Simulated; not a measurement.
Program: an electronic-structure code.

The input (input.yaml):

```yaml
accuracy: low
crystal:
  lattice:
    - [8.28, 0.0, 0.0]
    - [0.0, 6.88, 0.0]
    - [0.0, 0.0, 20.56092]
  atoms:
    - { symbol: Mg, position: [0.0, 0.0, 0.048636] }
    - { symbol: I, position: [0.25, 0.25, 0.1067615] }
    - { symbol: I, position: [0.49999893, 0.72901872, 0.15232556] }
    - { symbol: Mg, position: [0.24999954, -0.09171701, 0.2352415] }
    - { symbol: I, position: [0.49999971, 0.12666319, 0.28886827] }
    - { symbol: I, position: [0.25000027, 0.59052841, 0.31611768] }
    - { symbol: Mg, position: [0.50000392, -0.19132842, 0.39465959] }
    - { symbol: I, position: [0.2500039, -0.00073897, 0.4557591] }
    - { symbol: I, position: [0.50000345, 0.52024883, 0.48369226] }
    - { symbol: Mg, position: [0.5, 0.0, 0.048636] }
    - { symbol: I, position: [0.75, 0.25, 0.1067615] }
    - { symbol: I, position: [0.99999889, 0.72901848, 0.15232563] }
    - { symbol: Mg, position: [0.74999961, -0.09171681, 0.23524136] }
    - { symbol: I, position: [1.00000005, 0.1266634, 0.2888682] }
    - { symbol: I, position: [0.75000037, 0.59052871, 0.31611776] }
    - { symbol: Mg, position: [1.0000034, -0.19132871, 0.3946595] }
    - { symbol: I, position: [0.75000413, -0.00073803, 0.45575905] }
    - { symbol: I, position: [1.00000365, 0.52024999, 0.48369278] }
basis:
  ecutwfc: 420.0
kpoints:
  mp_grid: { grid: [1, 1, 1] }
hamiltonian:
  xc: lda
scf:
  occupations: { method: fermi_dirac, width: 0.05 }
  lower_state_search: "off"
  max_iter: 79
md:
  timestep: 2
  n_steps: 25
  ensemble: nvt_nose_hoover
  temperature: 450.0
  initial_velocities: maxwell_boltzmann
  seed: 67470
  nose_hoover: { tau: 100.0, chain_length: 5 }
  constraints: [{ sites: [0, 1, 9, 10] }]
  dt: 0.5
```

Run as:

```bash
$ dft run input.yaml --threads 2 --pin off --max-ram 5120MiB --backend cpu --events-out ev --progress --plain --runs-dir out
```

Q: What happens when this is run?

A: The input was rejected before any iteration.

```
Error: YAML parse error: error: line 45 column 3: unknown field `dt`, expected one of timestep, n_steps, ensemble, temperature, temperature_schedule, friction, pressure, stress_2d, fix_cell, beads, quantum_up_to, nose_hoover, initial_velocities, initial_site_velocities, seed, constraints, density_extrapolation, masses
  --> <input>:45:3
   |
43 |   nose_hoover: { tau: 100.0, chain_length: 5 }
44 |   constraints: [{ sites: [0, 1, 9, 10] }]
45 |   dt: 0.5
   |   ^ unknown field `dt`, expected one of timestep, n_steps, ensemble, temperature, temperature_schedule, friction, pressure, stress_2d, fix_cell, beads, quantum_up_to, nose_hoover, initial_velocities, initial_site_velocities, seed, constraints, density_extrapolation, masses
46 | checkpoint: { write: ck, compress: false, write_wavefunctions: fals…
```

Run time: the LDA dynamics run behind this (18 atoms in its input) lasted 0.02 s of wall time on 2 threads of Arm Neoverse V2. The host was shared, so the time is rough. The program was a development build.
